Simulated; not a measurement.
# CH₇BGe: single points with varied inputs

Aim: run CH₇BGe under a spread of inputs, and see what each costs and gives.

Method: the settings change from run to run; program: unnamed code, Gaussian basis.

**1. The relaxed structure**

The geometry comes from an earlier relaxation with PBE0-D4 in a triple-zeta def2 set; it is a stationary point, not always the lowest conformer.

SMILES `[BH2][GeH2][CH3]`, 10 atoms, charge 0, spin multiplicity 1.

Atoms are counted from 1 here; the program's logs count them from 0.

Bond lengths: B1–Ge2 2.058 Å, B1–H4 1.196 Å, B1–H5 1.195 Å, Ge2–C3 1.959 Å, Ge2–H6 1.546 Å, Ge2–H7 1.547 Å, C3–H8 1.091 Å, C3–H9 1.090 Å, C3–H10 1.091 Å. Angles: Ge2–B1–H4 122.3°, Ge2–B1–H5 119.9°, H4–B1–H5 117.8°, B1–Ge2–C3 115.1°, B1–Ge2–H6 109.1°, B1–Ge2–H7 108.3°, C3–Ge2–H6 109.2°, C3–Ge2–H7 109.0°, H6–Ge2–H7 105.9°, Ge2–C3–H8 110.2°, Ge2–C3–H9 110.7°, Ge2–C3–H10 110.2°, H8–C3–H9 108.6°, H8–C3–H10 108.4°, H9–C3–H10 108.6°.

**2. PBE-QIDH/def2-TZVPD**

Options: multiplicity 3, atoms shaken by 0.03 Å, the search for lower states set to off.

in.yaml

```yaml
crystal:
  periodic: [false, false, false]
  atoms:
    - {symbol: B, position_ang: [-1.187894, 0.467675, -1.470006]}
    - {symbol: Ge, position_ang: [0.115327, 0.661237, 0.153962]}
    - {symbol: C, position_ang: [0.791126, -1.043212, 0.947030]}
    - {symbol: H, position_ang: [-1.504396, -0.618778, -1.905443]}
    - {symbol: H, position_ang: [-1.628943, 1.510385, -1.901614]}
    - {symbol: H, position_ang: [-0.565449, 1.482090, 1.278505]}
    - {symbol: H, position_ang: [1.340759, 1.520805, -0.302108]}
    - {symbol: H, position_ang: [-0.006011, -1.611589, 1.307844]}
    - {symbol: H, position_ang: [1.484244, -0.849839, 1.721525]}
    - {symbol: H, position_ang: [1.303451, -1.554394, 0.136389]}
basis:
  gaussian: {orbitals: def2-TZVPD}
magnetization: {spin_polarized: true, initial_magnetization: 2}
hamiltonian: {xc: {name: PBE-QIDH}}
scf: {lower_state_search: off}
output: {forces: true}
```

Started as:

```
dft run in.yaml --threads 2 --pin off --events-out ev --progress --plain --max-ram 4352MiB
```

The program printed (excerpt; [...] marks lines left out):

```text
Functional definition: PBE-QIDH
  name "PBE-QIDH"
  cite "Brémond, Sancho-García, Pérez-Jiménez & Adamo, J. Chem. Phys. 141, 031101 (2014) doi:10.1063/1.4890314"
  cite "Perdew, Burke & Ernzerhof, Phys. Rev. Lett. 77, 3865 (1996) doi:10.1103/PhysRevLett.77.3865"
[...]
1337 factors; integrals over basis functions are off by at most 8.4e-4 eV
[...]
mean field -58317.66836857 eV, -2143.1347834095 hartree, gradient 5.8e-6 eV, S^2 2.010005; 0 other end points of the search recorded, 0 dependent functions left out
11 core orbitals not correlated: weight in the atoms' cores, before any rotation towards them, 1.000 or more for the frozen orbitals, at most 0.000 for the correlated occupied ones
reference -58317.66838455 eV, -2143.1347839969 hartree; 15, 13 occupied and 165, 167 virtual orbitals, 1337 factors
second order -15.98519940 eV of doubles, -0.00000000 eV of singles
[...]
Total energy: -58322.99678435 eV, -2143.3305990778 hartree
Atom 0 at    -1.187894     0.467675    -1.470006 Å, force    -1.665126    -0.434797    -2.069938 eV/Å
Atom 1 at     0.115327     0.661237     0.153962 Å, force     1.462029     0.118839     1.752852 eV/Å
Atom 2 at     0.791126    -1.043212     0.947030 Å, force    -0.031436     1.101777    -2.357669 eV/Å
Atom 3 at    -1.504396    -0.618778    -1.905443 Å, force     0.704485     0.038827     0.858133 eV/Å
Atom 4 at    -1.628943     1.510385    -1.901614 Å, force     0.699547     0.137095     0.856191 eV/Å
Atom 5 at    -0.565449     1.482090     1.278505 Å, force    -0.213912    -0.059871    -0.299634 eV/Å
Atom 6 at     1.340759     1.520805    -0.302108 Å, force    -0.394111    -0.236977    -0.173450 eV/Å
Atom 7 at    -0.006011    -1.611589     1.307844 Å, force    -1.214122    -0.976550     0.502947 eV/Å
Atom 8 at     1.484244    -0.849839     1.721525 Å, force     0.684896     0.561277     0.806777 eV/Å
Atom 9 at     1.303451    -1.554394     0.136389 Å, force    -0.032252    -0.249618     0.123791 eV/Å
Dipole moment:     0.337826    -0.126770     0.414596 e Å
Checks for a lower state left out: starts, cluster_reference, orbital_swaps, neighbouring_geometries, increment
```

It took 21 s on 2 threads of Intel Xeon 6975P-C, shared host; peak memory 1 GiB.

Largest force 2.692 eV/Å, dipole 2.64 D, ⟨S²⟩ 2.010.

**3. B2GP-PLYP/aug-pcseg-2**

Options: multiplicity 3.

in.yaml

```yaml
crystal:
  periodic: [false, false, false]
  atoms:
    - {symbol: B, position_ang: [-1.172889, 0.483702, -1.419514]}
    - {symbol: Ge, position_ang: [0.124739, 0.668445, 0.167543]}
    - {symbol: C, position_ang: [0.776924, -1.023831, 0.906992]}
    - {symbol: H, position_ang: [-1.470189, -0.578369, -1.882000]}
    - {symbol: H, position_ang: [-1.652000, 1.461262, -1.913436]}
    - {symbol: H, position_ang: [-0.562226, 1.481222, 1.289566]}
    - {symbol: H, position_ang: [1.333758, 1.518239, -0.290738]}
    - {symbol: H, position_ang: [-0.058644, -1.623817, 1.270382]}
    - {symbol: H, position_ang: [1.462578, -0.844508, 1.735726]}
    - {symbol: H, position_ang: [1.301151, -1.593444, 0.138279]}
basis:
  gaussian: {orbitals: aug-pcseg-2}
magnetization: {spin_polarized: true, initial_magnetization: 2}
hamiltonian: {xc: {name: B2GP-PLYP}}
output: {forces: true}
```

Same command.

The program printed (excerpt; [...] marks lines left out):

```text
Functional definition: B2GP-PLYP
  name "B2GP-PLYP"
  cite "Karton, Tarnopolsky, Lamère, Schatz & Martin, J. Phys. Chem. A 112, 12868 (2008) doi:10.1021/jp801805p"
  cite "Becke, Phys. Rev. A 38, 3098 (1988) doi:10.1103/PhysRevA.38.3098"
  cite "Lee, Yang & Parr, Phys. Rev. B 37, 785 (1988) doi:10.1103/PhysRevB.37.785"
[...]
1857 factors; integrals over basis functions are off by at most 1.0e-3 eV
[...]
mean field -58320.32278330 eV, -2143.2323313517 hartree, gradient 5.7e-6 eV, S^2 2.008659; 0 other end points of the search recorded, 0 dependent functions left out
11 core orbitals not correlated: weight in the atoms' cores, before any rotation towards them, 1.000 or more for the frozen orbitals, at most 0.000 for the correlated occupied ones
reference -58320.32293882 eV, -2143.2323370671 hartree; 15, 13 occupied and 286, 288 virtual orbitals, 1857 factors
[...]
Atom 0 at    -1.172889     0.483702    -1.419514 Å, force    -1.954301    -0.387713    -2.379012 eV/Å
Atom 1 at     0.124739     0.668445     0.167543 Å, force     1.326939     0.341543     1.587524 eV/Å
Atom 2 at     0.776924    -1.023831     0.906992 Å, force    -0.390864    -0.513640    -0.479131 eV/Å
Atom 3 at    -1.470189    -0.578369    -1.882000 Å, force     0.752924    -0.425729     0.878446 eV/Å
Atom 4 at    -1.652000     1.461262    -1.913436 Å, force     0.658672     0.579446     0.858526 eV/Å
Atom 5 at    -0.562226     1.481222     1.289566 Å, force    -0.196654    -0.056289    -0.226587 eV/Å
Atom 6 at     1.333758     1.518239    -0.290738 Å, force    -0.167301    -0.050094    -0.215123 eV/Å
Atom 7 at    -0.058644    -1.623817     1.270382 Å, force     0.156814     0.113495    -0.057408 eV/Å
Atom 8 at     1.462578    -0.844508     1.735726 Å, force    -0.099346     0.291413    -0.113728 eV/Å
Atom 9 at     1.301151    -1.593444     0.138279 Å, force    -0.086882     0.107568     0.146494 eV/Å
Dipole moment:     0.361423    -0.135921     0.435529 e Å
```

It took 64 s on 2 threads of Intel Xeon 6975P-C, shared host; peak memory 1.8 GiB.

Largest force 3.103 eV/Å, dipole 2.80 D, ⟨S²⟩ 2.009.

**4. r2SCANh/def2-SVP**

Options: D3(BJ) dispersion, relativity set to scalar.

Edit in.yaml of step 3 so:

```diff
@@ -14,5 +14,4 @@
 basis:
-  gaussian: {orbitals: aug-pcseg-2}
-magnetization: {spin_polarized: true, initial_magnetization: 2}
-hamiltonian: {xc: {name: B2GP-PLYP}}
+  gaussian: {orbitals: def2-SVP}
+hamiltonian: {xc: {name: r2SCANh}, dispersion: d3bj, pseudopotentials: {relativity: scalar}}
 output: {forces: true}
```

The command is unchanged.

The program printed (excerpt; [...] marks lines left out):

```text
Warning: the engine holds no damping parameters fitted to this dispersion correction and functional, so the run takes those fitted to r2scanh beside the three-body term, which d3bj leaves out (hamiltonian.dispersion, under Limitations)
Functional definition: r2SCANh
  name "r2SCANh"
  cite "Bursch, Neugebauer, Ehlert & Grimme, J. Chem. Phys. 156, 134105 (2022) doi:10.1063/5.0086040"
  cite "Furness, Kaplan, Ning, Perdew & Sun, J. Phys. Chem. Lett. 11, 8208 (2020) doi:10.1021/acs.jpclett.0c02405"
  cite "Furness, Kaplan, Ning, Perdew & Sun, J. Phys. Chem. Lett. 11, 9248 (2020) doi:10.1021/acs.jpclett.0c03077"
  parent r2scan
[...]
966 factors; integrals over basis functions are off by at most 1.2e-3 eV
[...]
mean field -58801.12703678 eV, -2160.9015617662 hartree, gradient 2.4e-5 eV, S^2 0.000000; 0 other end points of the search recorded, 0 dependent functions left out
[...]
reference -58801.12704656 eV, -2160.9015621257 hartree; 25, 25 occupied and 70, 70 virtual orbitals, 966 factors
Total energy: -58801.17548090 eV, -2160.9033420549 hartree
Relativity: scalar
Atom 0 at    -1.172889     0.483702    -1.419514 Å, force     0.233866     0.027577     0.285622 eV/Å
Atom 1 at     0.124739     0.668445     0.167543 Å, force    -0.037269     0.027083    -0.043045 eV/Å
Atom 2 at     0.776924    -1.023831     0.906992 Å, force    -0.101690     0.300335    -0.115671 eV/Å
Atom 3 at    -1.470189    -0.578369    -1.882000 Å, force    -0.051634    -0.229711    -0.084420 eV/Å
Atom 4 at    -1.652000     1.461262    -1.913436 Å, force    -0.092526     0.216248    -0.092369 eV/Å
Atom 5 at    -0.562226     1.481222     1.289566 Å, force     0.078677    -0.069861    -0.095061 eV/Å
Atom 6 at     1.333758     1.518239    -0.290738 Å, force    -0.105527    -0.073864     0.058572 eV/Å
Atom 7 at    -0.058644    -1.623817     1.270382 Å, force    -0.195638    -0.124782     0.077904 eV/Å
Atom 8 at     1.462578    -0.844508     1.735726 Å, force     0.156589     0.045496     0.189591 eV/Å
Atom 9 at     1.301151    -1.593444     0.138279 Å, force     0.115152    -0.118521    -0.181123 eV/Å
Dipole moment:    -0.009277    -0.131109    -0.013650 e Å
```

It took 2.9 s on 2 threads of Intel Xeon 6975P-C, shared host.

Largest force 0.370 eV/Å, dipole 0.63 D.

**5. wB97X/aug-cc-pVDZ**

Options: multiplicity 3, restricted open-shell orbitals, density fitting with def2-universal-jkfit, high accuracy, the search for lower states set to full.

Edit in.yaml of step 4 so:

```diff
@@ -14,4 +14,7 @@
 basis:
-  gaussian: {orbitals: def2-SVP}
-hamiltonian: {xc: {name: r2SCANh}, dispersion: d3bj, pseudopotentials: {relativity: scalar}}
+  gaussian: {orbitals: aug-cc-pVDZ, fitting: {mean_field: def2-universal-jkfit}}
+magnetization: {spin_polarized: false, initial_magnetization: 2}
+hamiltonian: {xc: {name: wB97X}}
+accuracy: high
+scf: {lower_state_search: full}
 output: {forces: true}
```

Launched as before.

The program printed (excerpt; [...] marks lines left out):

```text
Functional definition: wB97X
  name "wB97X"
  cite "Chai & Head-Gordon, J. Chem. Phys. 128, 084106 (2008) doi:10.1063/1.2834918"
  cite "Becke, J. Chem. Phys. 107, 8554 (1997) doi:10.1063/1.475007"
[...]
  # The coefficients of nought are those of the uniform gas.
[...]
      + exact_x_lr(omega)
[...]
      + integral(e_c_pw_opposite_spin*poly(b97_u_opposite, 1, cos1, cos2, cos3, cos4))
542 factors; integrals over basis functions are off by at most 3.5e-1 eV
542 factors; integrals over basis functions are off by at most 1.1e-3 eV
[...]
mean field -58341.12268196 eV, -2143.9967135289 hartree, gradient 7.0e-8 eV, S^2 2.000000; 5 other end points of the search recorded, 0 dependent functions left out
[...]
reference -58341.12267232 eV, -2143.9967131743 hartree; 26, 24 occupied and 119, 121 virtual orbitals, 542 factors
Total energy: -58341.12267232 eV, -2143.9967131743 hartree
Atom 0 at    -1.172889     0.483702    -1.419514 Å, force    -1.762017    -0.350699    -2.137578 eV/Å
Atom 1 at     0.124739     0.668445     0.167543 Å, force     1.390387     0.229000     1.655403 eV/Å
Atom 2 at     0.776924    -1.023831     0.906992 Å, force    -0.530270    -0.110341    -0.635796 eV/Å
Atom 3 at    -1.470189    -0.578369    -1.882000 Å, force     0.638328    -0.791106     0.704955 eV/Å
Atom 4 at    -1.652000     1.461262    -1.913436 Å, force     0.483356     0.897809     0.673273 eV/Å
Atom 5 at    -0.562226     1.481222     1.289566 Å, force    -0.286040     0.022048    -0.119962 eV/Å
Atom 6 at     1.333758     1.518239    -0.290738 Å, force    -0.050492     0.030495    -0.279399 eV/Å
Atom 7 at    -0.058644    -1.623817     1.270382 Å, force    -0.143094    -0.128938     0.084664 eV/Å
Atom 8 at     1.462578    -0.844508     1.735726 Å, force     0.146595     0.325223     0.182559 eV/Å
Atom 9 at     1.301151    -1.593444     0.138279 Å, force     0.113248    -0.123490    -0.128119 eV/Å
Dipole moment:     0.362206    -0.134795     0.437198 e Å
```

Run time: 96 s. Hardware: 2 threads of Intel Xeon 6975P-C, shared host; peak memory 1.1 GiB.

Largest force 2.792 eV/Å, dipole 2.80 D.

[end of part 1 of 2]
